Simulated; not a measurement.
**Hf3N2: Y on a Hf site**

Aim: put Y on a Hf site into a supercell of Hf3N2 (R-3m host), relax it, and see where its spin, its levels and any extra charge sit.

Program: an electronic-structure code. Level of theory: DFT PBE, scalar-relativistic, plane waves, PAW. These are calculated values, not measurements.

## Step 1: The structure to begin with

The structure is trigonal, space group R-3m (No. 166). Conventional cell: a = 3.199 Å, b = 3.199 Å, c = 23.265 Å, α = 90.00°, β = 90.00°, γ = 120.00°. Around Hf (site symmetry 3m) lie 3 N at 2.29 Å. Hf (site symmetry -3m) has 6 N at 2.24 Å in its first shell of neighbours. N (site symmetry 3m) has 6 Hf at 2.24 to 2.29 Å in its first shell of neighbours.

As a file:

```cif
data_structure
_symmetry_space_group_name_H-M 'P 1'
_symmetry_Int_Tables_number 1
_cell_length_a 6.3977
_cell_length_b 7.9717
_cell_length_c 8.4634
_cell_angle_alpha 94.349
_cell_angle_beta 100.893
_cell_angle_gamma 101.574
_cell_volume 412.33
loop_
_atom_site_label
_atom_site_type_symbol
_atom_site_fract_x
_atom_site_fract_y
_atom_site_fract_z
_atom_site_occupancy
Hf1 Hf 0.35049 0.66174 0.74019 1
Hf2 Hf 0.01715 0.66174 0.40686 1
Hf3 Hf 0.68382 0.66174 0.07353 1
Hf4 Hf 0.85048 0.66174 0.74019 1
Hf5 Hf 0.51715 0.66174 0.40686 1
Hf6 Hf 0.18382 0.66174 0.07353 1
Hf7 Hf 0.81618 0.33826 0.92647 1
Hf8 Hf 0.48285 0.33826 0.59314 1
Hf9 Hf 0.14951 0.33826 0.25981 1
Hf10 Hf 0.31618 0.33826 0.92647 1
Hf11 Hf 0.98285 0.33826 0.59314 1
Hf12 Hf 0.64952 0.33826 0.25981 1
Hf13 Hf 0.00000 0.00000 0.00000 1
Hf14 Hf 0.66667 0.00000 0.66667 1
Hf15 Hf 0.33333 0.00000 0.33333 1
Hf16 Hf 0.50000 0.00000 0.00000 1
Hf17 Hf 0.16667 0.00000 0.66667 1
Hf18 Hf 0.83333 0.00000 0.33333 1
N1 N 0.49007 0.16425 0.79603 1
N2 N 0.15674 0.16425 0.46269 1
N3 N 0.82340 0.16425 0.12936 1
N4 N 0.99007 0.16425 0.79603 1
N5 N 0.65674 0.16425 0.46269 1
N6 N 0.32340 0.16425 0.12936 1
N7 N 0.67660 0.83575 0.87064 1
N8 N 0.34326 0.83575 0.53730 1
N9 N 0.00993 0.83575 0.20397 1
N10 N 0.17660 0.83575 0.87064 1
N11 N 0.84326 0.83575 0.53730 1
N12 N 0.50993 0.83575 0.20397 1
```

The runs take a perfect supercell of 30 atoms; the defect goes to fractional position (0.350, 0.662, 0.740).

## Step 2: The perfect supercell

Input file input.yaml:

```yaml
crystal:
  lattice:
    - [6.397704, 0.0, 0.0]
    - [-1.599426, -0.923429, -7.754843]
    - [-1.599426, 8.310861, -1.0e-06]
  atoms:
    - { symbol: Hf, position: [0.350485, 0.661745, 0.740194] }
    - { symbol: Hf, position: [0.017151, 0.661743, 0.40686] }
    - { symbol: Hf, position: [0.683818, 0.661744, 0.073527] }
    - { symbol: Hf, position: [0.850485, 0.661745, 0.740194] }
    - { symbol: Hf, position: [0.517151, 0.661743, 0.40686] }
    - { symbol: Hf, position: [0.183818, 0.661744, 0.073527] }
    - { symbol: Hf, position: [0.816182, 0.338256, 0.926473] }
    - { symbol: Hf, position: [0.482849, 0.338257, 0.59314] }
    - { symbol: Hf, position: [0.149515, 0.338255, 0.259806] }
    - { symbol: Hf, position: [0.316182, 0.338256, 0.926473] }
    - { symbol: Hf, position: [0.982849, 0.338257, 0.59314] }
    - { symbol: Hf, position: [0.649515, 0.338255, 0.259806] }
    - { symbol: Hf, position: [0.0, 0.0, 0.0] }
    - { symbol: Hf, position: [0.666667, 1.0e-06, 0.666667] }
    - { symbol: Hf, position: [0.333333, 0.999999, 0.333333] }
    - { symbol: Hf, position: [0.5, 0.0, 0.0] }
    - { symbol: Hf, position: [0.166667, 1.0e-06, 0.666667] }
    - { symbol: Hf, position: [0.833333, 0.999999, 0.333333] }
    - { symbol: "N", position: [0.49007, 0.164252, 0.796028] }
    - { symbol: "N", position: [0.156737, 0.164253, 0.462695] }
    - { symbol: "N", position: [0.823403, 0.164251, 0.129361] }
    - { symbol: "N", position: [0.99007, 0.164252, 0.796028] }
    - { symbol: "N", position: [0.656737, 0.164253, 0.462695] }
    - { symbol: "N", position: [0.323403, 0.164251, 0.129361] }
    - { symbol: "N", position: [0.676597, 0.835749, 0.870639] }
    - { symbol: "N", position: [0.343263, 0.835747, 0.537305] }
    - { symbol: "N", position: [0.00993, 0.835748, 0.203972] }
    - { symbol: "N", position: [0.176597, 0.835749, 0.870639] }
    - { symbol: "N", position: [0.843263, 0.835747, 0.537305] }
    - { symbol: "N", position: [0.50993, 0.835748, 0.203972] }
basis:
  ecutwfc: 420
  fft_grid_basis: typed
kpoints:
  mp_grid: { grid: [2, 2, 2] }
hamiltonian:
  xc: pbe
  pseudopotentials: { kind: paw }
scf:
  occupations: { method: gaussian, width: 0.05 }
output:
  forces: true
  stress: false
  eigenvalues: true
  bader: false
  write_density: true
  volumetric_format: npy
```

On the command line:

```sh
dft run input.yaml --threads 4 --pin off --max-ram 10240MiB --backend cpu --events-out ev --progress --plain --runs-dir out
```

What it wrote, cut to the lines that bear on the results:

```text
Warning: the atoms were moved onto the symmetric positions of the space group found under crystal.symmetry.tolerance 1.0e-5 (fractional; no operation is sought that the atoms, as they stand in a round, miss by more than twice it, and no atom is moved by as much as it), and the run uses [...]
Warning: RAYON_NUM_THREADS=4 ignored (pool sized by the plan → 4); use --threads N
[...]
Pseudopotentials: kind: paw
Pseudopotential: Hf, paw, valence charge 26, recommended cutoff 420 eV (normal), Hf.paw
Pseudopotential: N, paw, valence charge 5, recommended cutoff 420 eV (normal), N.paw
Functional definition: PBE
[...]
Crystal: 30 atoms, lattice volume = 412.328 Å³
Basis set: ecut = 420 eV, 8073 PW (Γ), exchange–correlation on 90×108×120 points (8 copies of the dense FFT grid, shifted against one another)
[...]
SCF iter   9: F=-287634.896798 eV  HF=-287634.896798 eV  |F-HF|=8.03e-9  |Δ(HF+E_count)|=   1.44e-7  Δρ=1.24e-6  dr2=4.82e-9  ethr=1.89e-11  ⟨swp⟩=11.6  Hψ=13750  notcnv=0
[...]
SCF converged after 9 iterations
Free energy (F): -287634.896798 eV
[...]
E sigma→0 (E₀):  -287634.891330 eV
Entropy (-TS):   -0.010937 eV (-0.365 meV/atom)
Fermi energy:    22.094191 eV
[...]
--- Forces (eV/Å), atoms counted from 1 ---
  atom   1  Hf     0.01465349     0.08327276    -0.10075400
  atom   2  Hf     0.01465349     0.08327276    -0.10075400
  atom   3  Hf     0.01465349     0.08327276    -0.10075400
  atom   4  Hf     0.01465349     0.08327276    -0.10075400
  atom   5  Hf     0.01465349     0.08327276    -0.10075400
  atom   6  Hf     0.01465349     0.08327276    -0.10075400
  atom   7  Hf    -0.01465349    -0.08327276     0.10075400
  atom   8  Hf    -0.01465349    -0.08327276     0.10075400
[...]
--- Band table (eV; the first three rows and the last of 8) ---
[...]
```

It took 42 s on 4 threads of Arm Neoverse N1, shared host; peak memory 2.7 GiB.

[end of part 1 of 4]
